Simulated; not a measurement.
**WNH+ (quartet): trial inputs and their diagnosis at a displaced geometry (v2)**

3 inputs are run for WNH+ (quartet) as typed; the log has to tell whether the result can be used and what must change.

Program: an electronic-structure code, Gaussian basis. Level of theory: the settings change from run to run. These are calculated values, not measurements.

13 further runs of the same task are left out: 6 that didn't finish, 7 set aside as unsound or not needed.

**1. The system**

The geometry is a PBE0/def2-TZVP stationary point (not a proven minimum) with its atoms shifted at random (size 0.100 Å). No spin-orbit coupling is included. Elements past krypton take def2 core potentials.

3 atoms, charge 1, spin multiplicity 4.

Atoms are counted from 1 here; the program's logs count them from 0.

Bond lengths: W1–N2 1.678 Å, N2–H3 1.030 Å. Angles: W1–N2–H3 169.9°.

**2. Try 1**

Contents of in.yaml:

```yaml
crystal:
  periodic: [false, false, false]
  atoms:
    - {symbol: W, position_ang: [0.084376, 0.005225, 1.455056]}
    - {symbol: N, position_ang: [-0.080498, 0.013599, -0.214371]}
    - {symbol: H, position_ang: [-0.003878, -0.018825, -1.240685]}
basis:
  gaussian: {orbitals: def2-SVP}
total_charge: 1
magnetization: {spin_polarized: false, initial_magnetization: 3}
correlation: {active_space: {window: {electrons: 5, orbitals: 5}, places: [1, 2]}}
```

The run is started by

```bash
dft run in.yaml --threads 1 --pin off --events-out ev --progress --plain --max-ram 2393MiB
```

Output:

```text
Error: invalid value for `correlation.active_space`: name one of window, places and ras
```

It took 0.03 s on 1 thread of Intel Xeon 6975P-C, shared host.

What is wrong: The run was refused. The active space is defined twice. Fix: keep one definition.

**3. Try 2**

Contents of in.yaml:

```yaml
crystal:
  periodic: [false, false, false]
  atoms:
    - {symbol: W, position_ang: [0.084376, 0.005225, 1.455056]}
    - {symbol: N, position_ang: [-0.080498, 0.013599, -0.214371]}
    - {symbol: H, position_ang: [-0.003878, -0.018825, -1.240685]}
basis:
  gaussian: {orbitals: def2-SVP, fitting: {mean_field: def2-universal-jkfit}}
total_charge: 1
magnetization: {spin_polarized: true, initial_magnetization: 7}
correlation: {method: mp2, electrons: valence}
```

Launched as before.

Output:

```text
Functional definition: HF
  name "HF"
  cite "Fock, Z. Phys. 61, 126 (1930) doi:10.1007/BF01340294"
  parent pbe
  exchange = exact_x
  correlation = 0
322 factors; integrals over basis functions are off by at most 1.8e-1 eV
mean field evaluation 1: about -3287.0514 eV, gradient 1.9e1 eV
mean field evaluation 2: about -3288.4699 eV, gradient 6.0e0 eV
mean field evaluation 4: about -3288.6745 eV, gradient 5.1e-1 eV
mean field evaluation 8: about -3288.6795 eV, gradient 2.1e-6 eV
mean field -3288.67953194 eV, -120.8567436517 hartree, gradient 2.1e-6 eV, S^2 15.768885; 0 other end points of the search recorded, 0 dependent functions left out
1 core orbitals not correlated: weight in the atoms' cores, before any rotation towards them, 1.000 or more for the frozen orbitals, at most 0.000 for the correlated occupied ones
reference -3288.67953194 eV, -120.8567436517 hartree; 13, 6 occupied and 37, 44 virtual orbitals, 322 factors
second order -7.60049753 eV of doubles, -0.00000000 eV of singles
Total energy: -3296.28002947 eV, -121.1360567841 hartree
```

Wall time 0.18 s (1 thread of Intel Xeon 6975P-C, shared host).

What is wrong: The run converged, which proves nothing about the input. Far too many unpaired electrons are asked for. Its energy belongs to the state of multiplicity 8, not to the quartet that was meant. Cure: set initial_magnetization to that of the wanted state.

**4. Try 3**

Contents of in.yaml:

```yaml
crystal:
  periodic: [false, false, false]
  atoms:
    - {symbol: W, position_ang: [0.084376, 0.005225, 1.455056]}
    - {symbol: N, position_ang: [-0.080498, 0.013599, -0.214371]}
    - {symbol: H, position_ang: [-0.003878, -0.018825, -1.240685]}
basis:
  gaussian: {orbitals: def2-SVP}
total_charge: 1
magnetization: {spin_polarized: false, initial_magnetization: 3}
correlation: {active_space: {ras: {orbitals: [4, 3, 39], electrons: 31, max_holes: 2, max_particles: 2}, fixed_orbitals: true}}
scf: {lower_state_search: full}
output: {forces: true}
```

The command is unchanged.

Output:

```text
Functional definition: HF
  name "HF"
  cite "Fock, Z. Phys. 61, 126 (1930) doi:10.1007/BF01340294"
  parent pbe
  exchange = exact_x
  correlation = 0
512 factors; integrals over basis functions are off by at most 9.6e-4 eV
mean field evaluation 1: about -3284.0453 eV, gradient 6.9e1 eV
mean field evaluation 2: about -3284.0531 eV, gradient 6.9e1 eV
mean field evaluation 4: about -3294.2542 eV, gradient 6.4e0 eV
mean field evaluation 8: about -3294.4070 eV, gradient 2.2e-1 eV
mean field evaluation 16: about -3293.8914 eV, gradient 9.9e0 eV
mean field evaluation 32: about -3290.8741 eV, gradient 1.6e0 eV
mean field evaluation 64: about -3288.9200 eV, gradient 2.3e0 eV
mean field evaluation 96: about -3214.2899 eV, gradient 4.8e2 eV
mean field evaluation 128: about -3289.5019 eV, gradient 2.6e-1 eV
mean field evaluation 160: about -3294.4032 eV, gradient 7.9e-1 eV
mean field evaluation 192: about -3292.3490 eV, gradient 1.5e0 eV
mean field evaluation 224: about -3294.4074 eV, gradient 8.1e-3 eV
mean field evaluation 256: about -3294.4074 eV, gradient 2.8e-6 eV
mean field evaluation 288: about -3294.4074 eV, gradient 4.5e-4 eV
mean field -3294.40737102 eV, -121.0672378554 hartree, gradient 3.9e-6 eV, S^2 3.750000; 14 other end points of the search recorded, 0 dependent functions left out
reference -3294.40737102 eV, -121.0672378554 hartree; 12, 9 occupied and 39, 42 virtual orbitals, 512 factors
Error: 31 electrons in 46 orbitals form no window around the highest filled level of the reference
```

Run time: 1.4 s. Hardware: 1 thread of Intel Xeon 6975P-C, shared host.

What is wrong: The run stopped with an error. The electron count of the restricted space is wrong. Fix: count the correlated electrons again.

**5. How the runs ended**

```tsv
try	level	ended	cause	time
1	CASSCF(5,5)/def2-SVP	refused	the active space is defined twice	0.03 s
2	MP2 on UHF/def2-SVP	converged	far too many unpaired electrons are asked for	0.18 s
3	CISD/def2-SVP	stopped by an error	the electron count of the restricted space is wrong	1.4 s
```

1 refused, 1 converged, 1 stopped by an error. The input that converges on a wrong geometry or spin is the dangerous one: no error points at it, so geometry and ⟨S²⟩ have to be checked.
